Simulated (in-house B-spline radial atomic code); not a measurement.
# Hg³⁷⁺: excited configurations

Aim: the energies of several excited configurations of Hg³⁷⁺ above a reference configuration, each from its own self-consistent run.

Program: in-house B-spline radial atomic code version 1. Level of theory: Dirac-Hartree-Fock, average of configuration, Fermi nucleus, basis-set limit. These are calculated values, not measurements, unless marked.

## Step 1: The atom as given

```
element       : mercury (Z = 80)
charge        : +37
electrons     : 43
configuration : [Kr] 4d7
Hamiltonian   : Dirac-Coulomb
nucleus       : Fermi, rms radius 5.465 fm
```

Outer shells as boxes (Hund's rule):

[Kr] 4d7
```
[Kr] core
4d [↑↓][↑↓][↑ ][↑ ][↑ ]
```

The boxes draw the filling by Hund's rule, which heavy ions in jj coupling don't follow; these runs average over all states of the configuration.

Settings, as recorded:

```ini
Z = 80
electrons = 43.0
configuration = [Kr] 4d7
hamiltonian = dirac
method = hf
spin_polarised = False
nucleus = fermi
rms_radius = 5.4648
mass_number = 202
atomic_mass = 201.970643604
speed_of_light = 137.035999084
```

The reference is known from an earlier run: -18854.268007 hartree in all. Up to eight levels, counted from the top:

```
orbital  occupation  energy (eV)  <r> (bohr)
  3p3/2           4     -4438.41      0.1841
  3d3/2           4     -3979.79      0.1604
  3d5/2           6     -3885.38      0.1650
  4s1/2           2     -2210.66      0.3708
  4p1/2           2     -2082.95      0.3685
  4p3/2           4     -1950.15      0.3920
  4d3/2         2.8     -1751.27      0.3830
  4d5/2         4.2     -1724.01      0.3900
```

## Step 2: Configuration [Ar] 3d9 4s2 4p6 4d7 7f1

Settings: those of step 1 with these lines changed.

```diff
@@ -2,3 +2,3 @@
 electrons = 43.0
-configuration = [Kr] 4d7
+configuration = [Ar] 3d9 4s2 4p6 4d7 7f1
 hamiltonian = dirac
```

Main fields of the result record, rounded:

```text
{
  "status": "converged",
  "scf [iteration, energy, orbital gradient]": [
    [1, -18622.1050141, 7.71],
    [2, -18723.2260116, 1.16],
    [3, -18726.0484174, 0.468],
    [4, -18726.5259963, 0.189],
    [5, -18726.6206495, 0.0351],
    [6, -18726.6236727, 0.000509],
    [7, -18726.6236733, 1.12e-05],
    [8, -18726.6236733, 1.73e-07]
  ],
  "energy [hartree]": {"total": -18726.6236733, "kinetic": 21725.3757257, "nuclear": -44585.4588529, "coulomb": 4425.55046921, "exact_exchange": -292.091015363},
  "breit [hartree]": {"gaunt": 24.88987, "retardation": -2.618242, "frequency_dependence": -0.5011093},
  "qed [hartree]": {"self_energy": 19.02462, "uehling": -3.913115, "wichmann_kroll": 0.1740637},
  "recoil [hartree]": 0.03179853,
  "total_with_corrections [hartree]": -18689.5357866,
  "orbitals [hartree, bohr; first row names the columns]": [
    ["name", "occ", "eps", "<r>"],
    ["1s1/2", 2.0, -3136.6564, 0.016591],
    ["2s1/2", 2.0, -612.77825, 0.069182],
    ["2p1/2", 2.0, -589.3923, 0.05697],
    ["2p3/2", 4.0, -517.67516, 0.065579],
    ["3s1/2", 2.0, -193.37909, 0.17778],
    ["3p1/2", 2.0, -183.04546, 0.16825],
    ["3p3/2", 4.0, -166.51205, 0.18315],
    ["3d3/2", 3.6, -150.1386, 0.15905],
    ["3d5/2", 5.4, -146.6203, 0.16356],
    ["4s1/2", 2.0, -83.225568, 0.36739],
    ["4p1/2", 2.0, -78.553094, 0.36464],
    ["4p3/2", 4.0, -73.548985, 0.3878],
    ["4d3/2", 2.8, -66.300982, 0.37804],
    ["4d5/2", 4.2, -65.265633, 0.38488],
    ["7f5/2", 0.42857, -16.173701, 1.6055],
    ["7f7/2", 0.57143, -16.135988, 1.6097]
  ],
  "sum_r [bohr^k]": {"-1": 557.368, "1": 10.72642, "2": 5.985092},
  "energy_minus_base [hartree]": 127.644333,
  "energy_minus_base_with_corrections [hartree]": 127.501691
}
```

It took 0.8 s on 1 thread, shared host.

energy_minus_base is the energy less that of the reference run.

Radial density 4πr²n(r) and radial functions P(r) = rR(r):

| r (bohr) | 4πr²n | 3d5/2 | 4d5/2 | 7f7/2 |
| --- | --- | --- | --- | --- |
| 0.00170 | 23.93 | 0.0001 | 0.0001 | 0.0000 |
| 0.00261 | 41.54 | 0.0005 | 0.0003 | 0.0000 |
| 0.00400 | 66.55 | 0.0017 | 0.0011 | 0.0000 |
| 0.00613 | 94.95 | 0.0058 | 0.0036 | 0.0000 |
| 0.00938 | 114.6 | 0.0186 | 0.0115 | 0.0001 |
| 0.0144 | 113.0 | 0.0577 | 0.0355 | 0.0004 |
| 0.0220 | 103.3 | 0.1660 | 0.1017 | 0.0018 |
| 0.0337 | 124.0 | 0.4362 | 0.2646 | 0.0079 |
| 0.0517 | 149.1 | 0.9963 | 0.5887 | 0.0311 |
| 0.0792 | 119.1 | 1.8410 | 1.0126 | 0.1041 |
| 0.121 | 126.4 | 2.5124 | 1.0923 | 0.2735 |
| 0.186 | 98.54 | 2.2166 | 0.1259 | 0.4909 |
| 0.285 | 53.45 | 1.0332 | -1.4578 | 0.3560 |
| 0.436 | 44.72 | 0.1917 | -1.6956 | -0.4041 |
| 0.668 | 4.413 | 0.0088 | -0.5899 | -0.2830 |
| 1.02 | 0.5426 | 0.0000 | -0.0471 | 0.7230 |
| 1.57 | 0.7275 | 0.0000 | -0.0004 | -0.8490 |
| 2.40 | 0.2183 | 0.0000 | 0.0000 | -0.4695 |
| 3.68 | 9.236e-05 | 0.0000 | 0.0000 | -0.0097 |
| 5.63 | 3.854e-10 | 0.0000 | 0.0000 | 0.0000 |

On the record's full grid the radial density has clear maxima near r = 0.012, 0.052, 0.15, 0.35, 1.9 bohr.

X-ray form factor of the spherical density:

| sinθ/λ (1/Å) | f (electrons) |
| --- | --- |
| 0 | 43.000 |
| 0.1 | 42.578 |
| 0.2 | 41.498 |
| 0.3 | 40.118 |
| 0.4 | 38.626 |
| 0.6 | 35.109 |
| 0.8 | 30.929 |
| 1 | 26.884 |
| 1.4 | 20.385 |
| 1.8 | 16.381 |
| 2.5 | 12.383 |
| 4 | 6.710 |
| 6 | 4.334 |

## Step 3: Configuration [Ar] 3d10 4s2 4p5 4d7 6d1

Settings: those of step 2 with these lines changed.

```diff
@@ -2,3 +2,3 @@
 electrons = 43.0
-configuration = [Ar] 3d9 4s2 4p6 4d7 7f1
+configuration = [Ar] 3d10 4s2 4p5 4d7 6d1
 hamiltonian = dirac
```

Main fields:

```text
{
  "status": "converged",
  "scf [iteration, energy, orbital gradient]": [
    [1, -18704.8896002, 8.54],
    [2, -18801.543011, 1.32],
    [3, -18804.6879826, 0.523],
    [4, -18805.2040612, 0.208],
    [5, -18805.3007311, 0.042],
    [6, -18805.3045523, 0.000739],
    [7, -18805.3045531, 9.9e-06],
    [8, -18805.3045531, 1.32e-07]
  ],
  "energy [hartree]": {"total": -18805.3045531, "kinetic": 21796.5780318, "nuclear": -44815.5363622, "coulomb": 4510.23379272, "exact_exchange": -296.580015425},
  "breit [hartree]": {"gaunt": 24.96764, "retardation": -2.624358, "frequency_dependence": -0.4969446},
  "qed [hartree]": {"self_energy": 19.00604, "uehling": -3.910707, "wichmann_kroll": 0.1739481},
  "recoil [hartree]": 0.03178738,
  "total_with_corrections [hartree]": -18768.1571495,
  "orbitals [hartree, bohr; first row names the columns]": [
    ["name", "occ", "eps", "<r>"],
    ["1s1/2", 2.0, -3133.6232, 0.016591],
    ["2s1/2", 2.0, -609.64054, 0.069209],
    ["2p1/2", 2.0, -586.23322, 0.056997],
    ["2p3/2", 4.0, -514.5415, 0.065622],
    ["3s1/2", 2.0, -191.37769, 0.17838],
    ["3p1/2", 2.0, -180.98178, 0.16908],
    ["3p3/2", 4.0, -164.59298, 0.18415],
    ["3d3/2", 4.0, -147.80316, 0.16025],
    ["3d5/2", 6.0, -144.32653, 0.16483],
    ["4s1/2", 2.0, -82.196872, 0.36947],
    ["4p1/2", 1.6667, -77.66883, 0.36677],
    ["4p3/2", 3.3333, -72.748594, 0.39],
    ["4d3/2", 2.8, -65.409117, 0.38082],
    ["4d5/2", 4.2, -64.396486, 0.38762],
    ["6d3/2", 0.4, -24.407228, 1.0982],
    ["6d5/2", 0.6, -24.195758, 1.1084]
  ],
  "sum_r [bohr^k]": {"-1": 560.2439, "1": 10.05842, "2": 4.338967},
  "energy_minus_base [hartree]": 48.9634537,
  "energy_minus_base_with_corrections [hartree]": 48.8803275
}
```

Run time: 0.57 s. Hardware: 1 thread, shared host.

## Step 4: [Ar] 3d9 4s2 4p6 4d7 8g1

Settings: those of step 3 with these lines changed.

```diff
@@ -2,3 +2,3 @@
 electrons = 43.0
-configuration = [Ar] 3d10 4s2 4p5 4d7 6d1
+configuration = [Ar] 3d9 4s2 4p6 4d7 8g1
 hamiltonian = dirac
```

Main fields:

```text
{
  "status": "converged",
  "scf [iteration, energy, orbital gradient]": [
    [1, -18617.5238634, 7.71],
    [2, -18718.6994951, 1.16],
    [3, -18721.5270263, 0.467],
    [4, -18722.0052699, 0.189],
    [5, -18722.1000266, 0.035],
    [6, -18722.1030536, 0.000508],
    [7, -18722.1030542, 1.15e-05],
    [8, -18722.1030542, 1.81e-07]
  ],
  "energy [hartree]": {"total": -18722.1030542, "kinetic": 21720.884163, "nuclear": -44568.0353436, "coulomb": 4417.07998824, "exact_exchange": -292.031861854},
  "breit [hartree]": {"gaunt": 24.88797, "retardation": -2.617682, "frequency_dependence": -0.5011439},
  "qed [hartree]": {"self_energy": 19.02488, "uehling": -3.913153, "wichmann_kroll": 0.1740653},
  "recoil [hartree]": 0.03180204,
  "total_with_corrections [hartree]": -18685.0163196,
  "orbitals [hartree, bohr; first row names the columns]": [
    ["name", "occ", "eps", "<r>"],
    ["1s1/2", 2.0, -3136.8757, 0.016591],
    ["2s1/2", 2.0, -613.00126, 0.069182],
    ["2p1/2", 2.0, -589.6147, 0.05697],
    ["2p3/2", 4.0, -517.89794, 0.065579],
    ["3s1/2", 2.0, -193.58745, 0.17777],
    ["3p1/2", 2.0, -183.25529, 0.16824],
    ["3p3/2", 4.0, -166.71856, 0.18313],
    ["3d3/2", 3.6, -150.3497, 0.15903],
    ["3d5/2", 5.4, -146.83061, 0.16354],
    ["4s1/2", 2.0, -83.402051, 0.36732],
    ["4p1/2", 2.0, -78.73005, 0.36456],
    ["4p3/2", 4.0, -73.723287, 0.38771],
    ["4d3/2", 2.8, -66.476981, 0.37793],
    ["4d5/2", 4.2, -65.440919, 0.38477],
    ["8g7/2", 0.44444, -11.636367, 2.1791],
    ["8g9/2", 0.55556, -11.62698, 2.1813]
  ],
  "sum_r [bohr^k]": {"-1": 557.1502, "1": 11.29707, "2": 8.44701},
  "energy_minus_base [hartree]": 132.164953,
  "energy_minus_base_with_corrections [hartree]": 132.021157
}
```

Run time: 0.74 s. Hardware: 1 thread, shared host.

## Step 5: Configuration [Kr] 4d6 7s1

Settings: those of step 4 with these lines changed.

```diff
@@ -2,3 +2,3 @@
 electrons = 43.0
-configuration = [Ar] 3d9 4s2 4p6 4d7 8g1
+configuration = [Kr] 4d6 7s1
 hamiltonian = dirac
```

Main fields:

```text
{
  "status": "converged",
  "scf [iteration, energy, orbital gradient]": [
    [1, -18708.9699867, 7.9],
    [2, -18806.5830664, 1.29],
    [3, -18809.5631421, 0.515],
    [4, -18810.0587759, 0.205],
    [5, -18810.1537314, 0.0407],
    [6, -18810.1572052, 0.000497],
    [7, -18810.1572057, 1.22e-05],
    [8, -18810.1572057, 1.55e-07]
  ],
  "energy [hartree]": {"total": -18810.1572057, "kinetic": 21809.1917969, "nuclear": -44821.9395428, "coulomb": 4500.58531987, "exact_exchange": -297.994779636},
  "breit [hartree]": {"gaunt": 25.02663, "retardation": -2.63198, "frequency_dependence": -0.5005354},
  "qed [hartree]": {"self_energy": 19.02462, "uehling": -3.913218, "wichmann_kroll": 0.1740651},
  "recoil [hartree]": 0.03181853,
  "total_with_corrections [hartree]": -18772.9458106,
  "orbitals [hartree, bohr; first row names the columns]": [
    ["name", "occ", "eps", "<r>"],
    ["1s1/2", 2.0, -3133.6807, 0.016591],
    ["2s1/2", 2.0, -609.92877, 0.069211],
    ["2p1/2", 2.0, -586.4973, 0.056996],
    ["2p3/2", 4.0, -514.82368, 0.06562],
    ["3s1/2", 2.0, -191.66769, 0.17834],
    ["3p1/2", 2.0, -181.28452, 0.16886],
    ["3p3/2", 4.0, -164.8873, 0.18387],
    ["3d3/2", 4.0, -148.07197, 0.16023],
    ["3d5/2", 6.0, -144.59333, 0.16481],
    ["4s1/2", 2.0, -82.575173, 0.36927],
    ["4p1/2", 2.0, -77.854563, 0.36684],
    ["4p3/2", 4.0, -72.922863, 0.39014],
    ["4d3/2", 2.4, -65.710816, 0.3806],
    ["4d5/2", 3.6, -64.695791, 0.38743],
    ["7s1/2", 1.0, -19.595201, 1.4603]
  ],
  "sum_r [bohr^k]": {"-1": 560.324, "1": 10.40899, "2": 5.3366},
  "energy_minus_base [hartree]": 44.1108011,
  "energy_minus_base_with_corrections [hartree]": 44.0916665
}
```

Wall time 0.52 s (1 thread, shared host).

## Step 6: [Ar] 3d9 4s2 4p6 4d7 7g1

Settings: those of step 5 with these lines changed.

```diff
@@ -2,3 +2,3 @@
 electrons = 43.0
-configuration = [Kr] 4d6 7s1
+configuration = [Ar] 3d9 4s2 4p6 4d7 7g1
 hamiltonian = dirac
```

Main fields:

```text
{
  "status": "converged",
  "scf [iteration, energy, orbital gradient]": [
    [1, -18621.1763807, 7.71],
    [2, -18722.2982272, 1.16],
    [3, -18725.1343331, 0.467],
    [4, -18725.6137228, 0.189],
    [5, -18725.7086085, 0.035],
    [6, -18725.711651, 0.000506],
    [7, -18725.7116516, 1.15e-05],
    [8, -18725.7116516, 1.81e-07]
  ],
  "energy [hartree]": {"total": -18725.7116516, "kinetic": 21724.4746981, "nuclear": -44583.1861186, "coulomb": 4425.0587442, "exact_exchange": -292.058975219},
  "breit [hartree]": {"gaunt": 24.88772, "retardation": -2.617661, "frequency_dependence": -0.5011335},
  "qed [hartree]": {"self_energy": 19.02481, "uehling": -3.913143, "wichmann_kroll": 0.1740649},
  "recoil [hartree]": 0.03181276,
  "total_with_corrections [hartree]": -18688.6251791,
  "orbitals [hartree, bohr; first row names the columns]": [
    ["name", "occ", "eps", "<r>"],
    ["1s1/2", 2.0, -3136.6859, 0.016591],
    ["2s1/2", 2.0, -612.8102, 0.069182],
    ["2p1/2", 2.0, -589.42392, 0.05697],
    ["2p3/2", 4.0, -517.70695, 0.065578],
    ["3s1/2", 2.0, -193.39464, 0.17777],
    ["3p1/2", 2.0, -183.06259, 0.16824],
    ["3p3/2", 4.0, -166.52582, 0.18313],
    ["3d3/2", 3.6, -150.15719, 0.15903],
    ["3d5/2", 5.4, -146.63807, 0.16354],
    ["4s1/2", 2.0, -83.216037, 0.36736],
    ["4p1/2", 2.0, -78.544136, 0.36461],
    ["4p3/2", 4.0, -73.539104, 0.38777],
    ["4d3/2", 2.8, -66.292519, 0.378],
    ["4d5/2", 4.2, -65.25692, 0.38484],
    ["7g7/2", 0.44444, -15.247499, 1.5975],
    ["7g9/2", 0.55556, -15.233882, 1.5994]
  ],
  "sum_r [bohr^k]": {"-1": 557.3396, "1": 10.71628, "2": 5.964306},
  "energy_minus_base [hartree]": 128.556355,
  "energy_minus_base_with_corrections [hartree]": 128.412298
}
```

Wall time 0.71 s (1 thread, shared host).

## Step 7: The excitation energies

| net move | configuration | energy above the reference (eV) | with Breit, QED, recoil (eV) | largest <r> (bohr) |
| --- | --- | --- | --- | --- |
| 4d → 7s | [Kr] 4d6 7s1 | 1200.32 | 1199.80 | 1.46 |
| 4p → 6d | [Ar] 3d10 4s2 4p5 4d7 6d1 | 1332.36 | 1330.10 | 1.11 |
| 3d → 7f | [Ar] 3d9 4s2 4p6 4d7 7f1 | 3473.38 | 3469.50 | 1.61 |
| 3d → 7g | [Ar] 3d9 4s2 4p6 4d7 7g1 | 3498.20 | 3494.28 | 1.60 |
| 3d → 8g | [Ar] 3d9 4s2 4p6 4d7 8g1 | 3596.39 | 3592.48 | 2.18 |

Quantum defects of the promoted electron, δ = n − ζ/√(−2ε) with ζ = 38 and ε its orbital energy in hartree:

| promotion | δ |
| --- | --- |
| 4d → 7s | 0.930 |
| 4p → 6d | 0.547 |
| 3d → 7f | 0.314 |
| 3d → 7g | 0.117 |
| 3d → 8g | 0.121 |

**Reading.** The energies run from 1200.32 eV (4d → 7s) to 3596.39 eV (3d → 8g). Koopmans' estimate of the ionisation threshold is 1724.01 eV; 3 configurations exceed it by over 2 % and could autoionise. Two partly filled shells share a symmetry and can mix in the average, which may lower the energy, for: 4p → 6d; 3d → 7f; 3d → 7g; 3d → 8g. These are averages over configurations, without correlation, not spectroscopic levels.
